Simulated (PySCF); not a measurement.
**Solver options tried on Hg³⁺**

Do solver options change the result for Hg³⁺, or only the number of cycles?

Computed with PySCF 2.14.0. Level: each script names its method and basis.

4 further runs of the same task are left out: 1 for a known fault of the program, 3 that didn't finish.

### Step 1. The atom

Hg³⁺: 1 atom, charge 3, spin multiplicity 2.

### Step 2. The base run

The input, input.py:

```python
from pyscf import gto, scf, mp

mol = gto.M(
    atom='Hg 0 0 0',
    basis='def2-svpd',
    ecp={'Hg': 'def2-svpd'},
    charge=3,
    spin=1,
    symmetry=True,
    verbose=4,
)
mf = scf.UHF(mol)
mf.kernel()
mp.MP2(mf).kernel()
mf.dip_moment()
print('orbital energies (hartree):', [e[max(0, n-3):n+3].round(4) for e, n in zip(mf.mo_energy, mol.nelec)])
```

Started as:

```
$ OMP_NUM_THREADS=1 python input.py
```

The log of this run is left out.

It gives: E(SCF) = -150.364785 Eh, 7 cycles, E(MP2) − E(SCF) = -0.21823 Eh, ⟨S²⟩ = 0.750.

### Step 3. DIIS space 20

Edit 1 changes DIIS space: default → 20.

input.py, as its differences from that of step 2:

```diff
@@ -12,2 +12,3 @@
 mf = scf.UHF(mol)
+mf.diis_space = 20
 mf.kernel()
```

Started as:

```
$ OMP_NUM_THREADS=1 python input.py
```

Standard output, shortened:

```text
[lines on the frontier levels of each cycle are left out]
PySCF version 2.14.0

[INPUT] verbose = 4
[INPUT] num. atoms = 1
[INPUT] num. electrons = 17
[INPUT] charge = 3
[INPUT] spin (= nelec alpha-beta = 2S) = 1
[INPUT] symmetry True subgroup None
[INPUT] Mole.unit = angstrom
[INPUT] Symbol           X                Y                Z      unit          X                Y                Z       unit  Magmom
[INPUT]  1 Hg     0.000000000000   0.000000000000   0.000000000000 AA    0.000000000000   0.000000000000   0.000000000000 Bohr   0.0

nuclear repulsion = 0
point group symmetry = SO3
symmetry origin: [0. 0. 0.]
symmetry axis x: [1. 0. 0.]
symmetry axis y: [0. 1. 0.]
symmetry axis z: [0. 0. 1.]
num. orbitals of irrep s+0 = 6
num. orbitals of irrep p-1 = 4
num. orbitals of irrep p+0 = 4
num. orbitals of irrep p+1 = 4
num. orbitals of irrep d-2 = 2
num. orbitals of irrep d-1 = 2
num. orbitals of irrep d+0 = 2
num. orbitals of irrep d+1 = 2
num. orbitals of irrep d+2 = 2
num. orbitals of irrep f-3 = 1
num. orbitals of irrep f-2 = 1
num. orbitals of irrep f-1 = 1
num. orbitals of irrep f+0 = 1
num. orbitals of irrep f+1 = 1
num. orbitals of irrep f+2 = 1
num. orbitals of irrep f+3 = 1
number of shells = 13
number of NR pGTOs = 60
number of NR cGTOs = 35
basis = def2-svpd
ecp = {'Hg': 'def2-svpd'}

******** <class 'pyscf.scf.uhf_symm.SymAdaptedUHF'> ********
method = SymAdaptedUHF
initial guess = minao
damping factor = 0
level_shift factor = 0
DIIS = <class 'pyscf.scf.diis.CDIIS'>
diis_start_cycle = 1
diis_space = 20
diis_damp = 0
SCF conv_tol = 1e-09
SCF conv_tol_grad = None
SCF max_cycles = 50
direct_scf = True
direct_scf_tol = 1e-13
number electrons alpha = 9  beta = 8
Freeze 0 electrons in irreps []
    17 free electrons in irreps s+0 p-1 p+0 p+1 d-2 d-1 d+0 d+1 d+2 f-3 f-2 f-1 f+0 f+1 f+2 f+3
Set gradient conv threshold to 3.16228e-05
init E= -140.343097791942

cycle= 1 E= -150.346251502565  delta_E=  -10  |g|= 0.457  |ddm|= 12.2
cycle= 2 E= -150.364476546789  delta_E= -0.0182  |g|= 0.0335  |ddm|= 0.388
cycle= 3 E= -150.364777189781  delta_E= -0.000301  |g|= 0.00525  |ddm|= 0.0356
cycle= 4 E= -150.364784528558  delta_E= -7.34e-06  |g|= 0.000465  |ddm|= 0.00527
cycle= 5 E= -150.364784670464  delta_E= -1.42e-07  |g|= 5.06e-05  |ddm|= 0.000641
cycle= 6 E= -150.364784672396  delta_E= -1.93e-09  |g|= 4e-06  |ddm|= 7.33e-05
cycle= 7 E= -150.364784672405  delta_E= -8.9e-12  |g|= 2.78e-07  |ddm|= 5.83e-06
Extra cycle  E= -150.364784672405  delta_E= -5.68e-14  |g|= 5.99e-08  |ddm|= 3.07e-07
converged SCF energy = -150.364784672405  <S^2> = 0.75018118  2S+1 = 2.0001812

******** <class 'pyscf.mp.ump2.UMP2'> ********
nocc = (np.int64(9), np.int64(8)), nmo = (35, 35)
E(UMP2) = -150.583011631402  E_corr = -0.218226958996945
E(SCS-UMP2) = -150.561978527119  E_corr = -0.197193854714095
E_corr(same-spin) = -0.0746290339410449
E_corr(oppo-spin) = -0.1435979250559

WARN: System has nonzero charge 3; the dipole moment is origin-dependent.
Location of origin: [0. 0. 0.]

Dipole moment(X, Y, Z, Debye):  0.00000,  0.00000,  0.00000
orbital energies (hartree): [array([-1.8259, -1.8259, -1.8165, -1.0106, -0.6954, -0.6954]), array([-1.7908, -1.7908, -1.7766, -1.1968, -0.9934, -0.6857])]
```

Wall time 0.99 s (1 thread of Intel Xeon Platinum 8375C at 2.90GHz, shared host).

Outcome: E(SCF) = -150.364785 Eh (no change), 7 cycles, E(MP2) − E(SCF) = -0.21823 Eh, ⟨S²⟩ = 0.750.

### Step 4. Initial guess mod_huckel

Edit 2 changes initial guess: minao → mod_huckel.

input.py, as its differences from that of step 2:

```diff
@@ -12,2 +12,3 @@
 mf = scf.UHF(mol)
+mf.init_guess = 'mod_huckel'
 mf.kernel()
```

Started as:

```
$ OMP_NUM_THREADS=1 python input.py
```

Standard output:

```text
[lines on the frontier levels of each cycle are left out]
PySCF version 2.14.0

[INPUT] verbose = 4
[INPUT] num. atoms = 1
[INPUT] num. electrons = 17
[INPUT] charge = 3
[INPUT] spin (= nelec alpha-beta = 2S) = 1
[INPUT] symmetry True subgroup None
[INPUT] Mole.unit = angstrom
[INPUT] Symbol           X                Y                Z      unit          X                Y                Z       unit  Magmom
[INPUT]  1 Hg     0.000000000000   0.000000000000   0.000000000000 AA    0.000000000000   0.000000000000   0.000000000000 Bohr   0.0

nuclear repulsion = 0
point group symmetry = SO3
symmetry origin: [0. 0. 0.]
symmetry axis x: [1. 0. 0.]
symmetry axis y: [0. 1. 0.]
symmetry axis z: [0. 0. 1.]
num. orbitals of irrep s+0 = 6
num. orbitals of irrep p-1 = 4
num. orbitals of irrep p+0 = 4
num. orbitals of irrep p+1 = 4
num. orbitals of irrep d-2 = 2
num. orbitals of irrep d-1 = 2
num. orbitals of irrep d+0 = 2
num. orbitals of irrep d+1 = 2
num. orbitals of irrep d+2 = 2
num. orbitals of irrep f-3 = 1
num. orbitals of irrep f-2 = 1
num. orbitals of irrep f-1 = 1
num. orbitals of irrep f+0 = 1
num. orbitals of irrep f+1 = 1
num. orbitals of irrep f+2 = 1
num. orbitals of irrep f+3 = 1
number of shells = 13
number of NR pGTOs = 60
number of NR cGTOs = 35
basis = def2-svpd
ecp = {'Hg': 'def2-svpd'}

******** <class 'pyscf.scf.uhf_symm.SymAdaptedUHF'> ********
method = SymAdaptedUHF
initial guess = mod_huckel
damping factor = 0
level_shift factor = 0
DIIS = <class 'pyscf.scf.diis.CDIIS'>
diis_start_cycle = 1
diis_space = 8
diis_damp = 0
SCF conv_tol = 1e-09
SCF conv_tol_grad = None
SCF max_cycles = 50
direct_scf = True
direct_scf_tol = 1e-13
number electrons alpha = 9  beta = 8
Freeze 0 electrons in irreps []
    17 free electrons in irreps s+0 p-1 p+0 p+1 d-2 d-1 d+0 d+1 d+2 f-3 f-2 f-1 f+0 f+1 f+2 f+3
Set gradient conv threshold to 3.16228e-05
Initial guess from on-the-fly Huckel, doi:10.1021/acs.jctc.8b01089,
employing the updated GWH rule from doi:10.1021/ja00480a005.
Spherically averaged atomic HF for {'Hg'}

******** <class 'pyscf.scf.atom_hf.AtomSphAverageRHF'> ********
method = AtomSphAverageRHF
initial guess = minao
damping factor = 0
level_shift factor = 0
DIIS = <class 'pyscf.scf.diis.CDIIS'>
diis_start_cycle = 1
diis_space = 8
diis_damp = 0
SCF conv_tol = 1e-09
SCF conv_tol_grad = None
SCF max_cycles = 50
direct_scf = True
direct_scf_tol = 1e-13
atom = Hg
Set gradient conv threshold to 3.16228e-05
Initial guess from minao.
init E= -140.343097791942
cycle= 1 E= -152.197920297464  delta_E= -11.9  |g|=    0  |ddm|= 15.7
cycle= 2 E= -152.457872793249  delta_E= -0.26  |g|=    0  |ddm|= 3.65
cycle= 3 E= -152.549858241328  delta_E= -0.092  |g|=    0  |ddm|= 0.867
cycle= 4 E= -152.550360691153  delta_E= -0.000502  |g|=    0  |ddm|= 0.168
cycle= 5 E= -152.550405273704  delta_E= -4.46e-05  |g|=    0  |ddm|= 0.058
cycle= 6 E= -152.550405847237  delta_E= -5.74e-07  |g|=    0  |ddm|= 0.0077
cycle= 7 E= -152.550405847387  delta_E= -1.49e-10  |g|=    0  |ddm|= 3.65e-05
Extra cycle  E= -152.550405847387  delta_E= -5.68e-14  |g|=    0  |ddm|= 1.39e-06
Atomic HF for atom  Hg  converged. SCF energy = -152.550405847387

init E= -150.213399162226
cycle= 1 E= -150.360474731594  delta_E= -0.147  |g|= 0.141  |ddm|= 0.598
cycle= 2 E= -150.364686179071  delta_E= -0.00421  |g|= 0.0153  |ddm|= 0.178
cycle= 3 E= -150.364783458354  delta_E= -9.73e-05  |g|= 0.00211  |ddm|= 0.0161
cycle= 4 E= -150.364784660934  delta_E= -1.2e-06  |g|= 0.000124  |ddm|= 0.00281
cycle= 5 E= -150.364784672348  delta_E= -1.14e-08  |g|= 9.06e-06  |ddm|= 0.000181
cycle= 6 E= -150.364784672404  delta_E= -5.69e-11  |g|= 6.58e-07  |ddm|= 1.32e-05
Extra cycle  E= -150.364784672404  delta_E= -8.53e-14  |g|= 1.57e-07  |ddm|= 7.47e-07
converged SCF energy = -150.364784672404  <S^2> = 0.75018117  2S+1 = 2.0001812

******** <class 'pyscf.mp.ump2.UMP2'> ********
nocc = (np.int64(9), np.int64(8)), nmo = (35, 35)
E(UMP2) = -150.583011627932  E_corr = -0.218226955527649
E(SCS-UMP2) = -150.561978523957  E_corr = -0.197193851552236
E_corr(same-spin) = -0.074629032785704
E_corr(oppo-spin) = -0.143597922741945

WARN: System has nonzero charge 3; the dipole moment is origin-dependent.
Location of origin: [0. 0. 0.]

Dipole moment(X, Y, Z, Debye):  0.00000,  0.00000,  0.00000
orbital energies (hartree): [array([-1.8259, -1.8259, -1.8165, -1.0106, -0.6954, -0.6954]), array([-1.7908, -1.7908, -1.7766, -1.1968, -0.9934, -0.6857])]
```

Wall time 0.84 s (1 thread of Intel Xeon Platinum 8375C at 2.90GHz, shared host).

Result: E(SCF) = -150.364785 Eh (no change), 6 cycles, E(MP2) − E(SCF) = -0.21823 Eh, ⟨S²⟩ = 0.750.

### Step 5. Smearing width 0.005 hartree

Edit 3 changes smearing width: none → 0.005 hartree; step after the SCF: mp2 → none.

input.py, as its differences from that of step 2:

```diff
@@ -1,2 +1,2 @@
-from pyscf import gto, scf, mp
+from pyscf import gto, scf
 
@@ -12,4 +12,4 @@
 mf = scf.UHF(mol)
+mf = scf.addons.smearing_(mf, sigma=0.005, method='fermi')
 mf.kernel()
-mp.MP2(mf).kernel()
 mf.dip_moment()
```

Started as:

```
$ OMP_NUM_THREADS=1 python input.py
```

Standard output:

```text
PySCF version 2.14.0

[INPUT] verbose = 4
[INPUT] num. atoms = 1
[INPUT] num. electrons = 17
[INPUT] charge = 3
[INPUT] spin (= nelec alpha-beta = 2S) = 1
[INPUT] symmetry True subgroup None
[INPUT] Mole.unit = angstrom
[INPUT] Symbol           X                Y                Z      unit          X                Y                Z       unit  Magmom
[INPUT]  1 Hg     0.000000000000   0.000000000000   0.000000000000 AA    0.000000000000   0.000000000000   0.000000000000 Bohr   0.0

nuclear repulsion = 0
point group symmetry = SO3
symmetry origin: [0. 0. 0.]
symmetry axis x: [1. 0. 0.]
symmetry axis y: [0. 1. 0.]
symmetry axis z: [0. 0. 1.]
num. orbitals of irrep s+0 = 6
num. orbitals of irrep p-1 = 4
num. orbitals of irrep p+0 = 4
num. orbitals of irrep p+1 = 4
num. orbitals of irrep d-2 = 2
num. orbitals of irrep d-1 = 2
num. orbitals of irrep d+0 = 2
num. orbitals of irrep d+1 = 2
num. orbitals of irrep d+2 = 2
num. orbitals of irrep f-3 = 1
num. orbitals of irrep f-2 = 1
num. orbitals of irrep f-1 = 1
num. orbitals of irrep f+0 = 1
num. orbitals of irrep f+1 = 1
num. orbitals of irrep f+2 = 1
num. orbitals of irrep f+3 = 1
number of shells = 13
number of NR pGTOs = 60
number of NR cGTOs = 35
basis = def2-svpd
ecp = {'Hg': 'def2-svpd'}

******** <class 'pyscf.scf.smearing.SmearingSymAdaptedUHF'> ********
method = SmearingSymAdaptedUHF
initial guess = minao
damping factor = 0
level_shift factor = 0
DIIS = <class 'pyscf.scf.diis.CDIIS'>
diis_start_cycle = 1
diis_space = 8
diis_damp = 0
SCF conv_tol = 1e-09
SCF conv_tol_grad = None
SCF max_cycles = 50
direct_scf = True
direct_scf_tol = 1e-13
number electrons alpha = 9  beta = 8
Freeze 0 electrons in irreps []
    17 free electrons in irreps s+0 p-1 p+0 p+1 d-2 d-1 d+0 d+1 d+2 f-3 f-2 f-1 f+0 f+1 f+2 f+3
Set gradient conv threshold to 3.16228e-05
init E= -140.343097791942
    sigma = 0.005  Optimized mu = -1.55846009003  entropy = 3.25082973391
    Total E(T) = -150.058843766981  Free energy = -150.075097915651  E0 = -150.066970841316
cycle= 1 E= -150.058843766981  delta_E= -9.72  |g|= 0.534  |ddm|= 12.1
    sigma = 0.005  Optimized mu = -1.70904560287  entropy = 3.25082973391
    Total E(T) = -150.079506504217  Free energy = -150.095760652886  E0 = -150.087633578552
cycle= 2 E= -150.079506504217  delta_E= -0.0207  |g|= 0.0721  |ddm|= 0.396
    sigma = 0.005  Optimized mu = -1.76301621679  entropy = 3.25082973391
    Total E(T) = -150.079972684392  Free energy = -150.096226833062  E0 = -150.088099758727
cycle= 3 E= -150.079972684392  delta_E= -0.000466  |g|= 0.0116  |ddm|= 0.0449
    sigma = 0.005  Optimized mu = -1.75558072203  entropy = 3.25082973391
    Total E(T) = -150.079984589566  Free energy = -150.096238738236  E0 = -150.088111663901
cycle= 4 E= -150.079984589566  delta_E= -1.19e-05  |g|= 0.000255  |ddm|= 0.00642
    sigma = 0.005  Optimized mu = -1.755460357  entropy = 3.25082973391
    Total E(T) = -150.079984598644  Free energy = -150.096238747314  E0 = -150.088111672979
cycle= 5 E= -150.079984598644  delta_E= -9.08e-09  |g|= 1.17e-05  |ddm|= 0.000185
    sigma = 0.005  Optimized mu = -1.75545445357  entropy = 3.25082973391
    Total E(T) = -150.07998459866  Free energy = -150.096238747329  E0 = -150.088111672994
cycle= 6 E= -150.07998459866  delta_E= -1.55e-11  |g|= 1.26e-07  |ddm|= 1.16e-05
    sigma = 0.005  Optimized mu = -1.75545441492  entropy = 3.25082973391
    Total E(T) = -150.07998459866  Free energy = -150.096238747329  E0 = -150.088111672995
Extra cycle  E= -150.07998459866  delta_E= -2.56e-13  |g|= 8.07e-08  |ddm|= 5.25e-07
converged SCF energy = -150.07998459866  <S^2> = -8.8817842e-15  2S+1 = 1

WARN: System has nonzero charge 3; the dipole moment is origin-dependent.
Location of origin: [0. 0. 0.]

Dipole moment(X, Y, Z, Debye):  0.00000,  0.00000,  0.00000
orbital energies (hartree): [array([-1.7664, -1.7664, -1.7664, -1.0051, -0.6877, -0.6877]), array([-1.7664, -1.7664, -1.7664, -1.7664, -1.0051, -0.6877])]
```

It took 0.67 s on 1 thread of Intel Xeon Platinum 8375C at 2.90GHz, shared host.

Outcome: E(SCF) = -150.079985 Eh, 6 cycles, ⟨S²⟩ = 0.000.

Smearing with one chemical potential does not keep the typed spin. The energy is that at the smeared occupations, without the entropy term. Smearing with one chemical potential need not keep the typed spin, and ⟨S²⟩ has no meaning at fractional occupations. Both spins end with the same levels: the smearing has lost the typed open shell.

### Step 6. All runs together

```csv
run,E(SCF) (hartree),from base (eV),cycles,"gap, α spin (eV)",after the SCF
base,-150.364785,0,7,21.93,MP2 correlation -5.938 eV
DIIS space 20,-150.364785,0.0000,7,21.93,MP2 correlation -5.938 eV
initial guess mod_huckel,-150.364785,0.0000,6,21.93,MP2 correlation -5.938 eV
smearing width 0.005 hartree,-150.079985,not comparable,6,n/a,n/a
```

Wall time on 1 thread of Intel Xeon Platinum 8375C at 2.90GHz, shared host, start-up included: base 0.8 s; DIIS space 20 0.99 s; initial guess mod_huckel 0.84 s; smearing width 0.005 hartree 0.67 s.

Distance from each run's final energy (log10 hartree) by cycle:

```csv
run,cycle 1,cycle 2,cycle 3,cycle 5,cycle 8,cycle 12
base,-1.7,-3.5,-5.1,-8.7,done,done
DIIS space 20,-1.7,-3.5,-5.1,-8.7,done,done
initial guess mod_huckel,-2.4,-4.0,-5.9,-10.3,done,done
smearing width 0.005 hartree,-1.7,-3.3,-4.9,-10.8,done,done
```

No change of the SCF energy comes from DIIS space 20 or initial guess mod_huckel. With DIIS space 20, initial guess mod_huckel the path hardly changes: 6 to 7 cycles against 7. The cycles with DIIS space 20 repeat those of the base digit for digit, so the setting never acted.
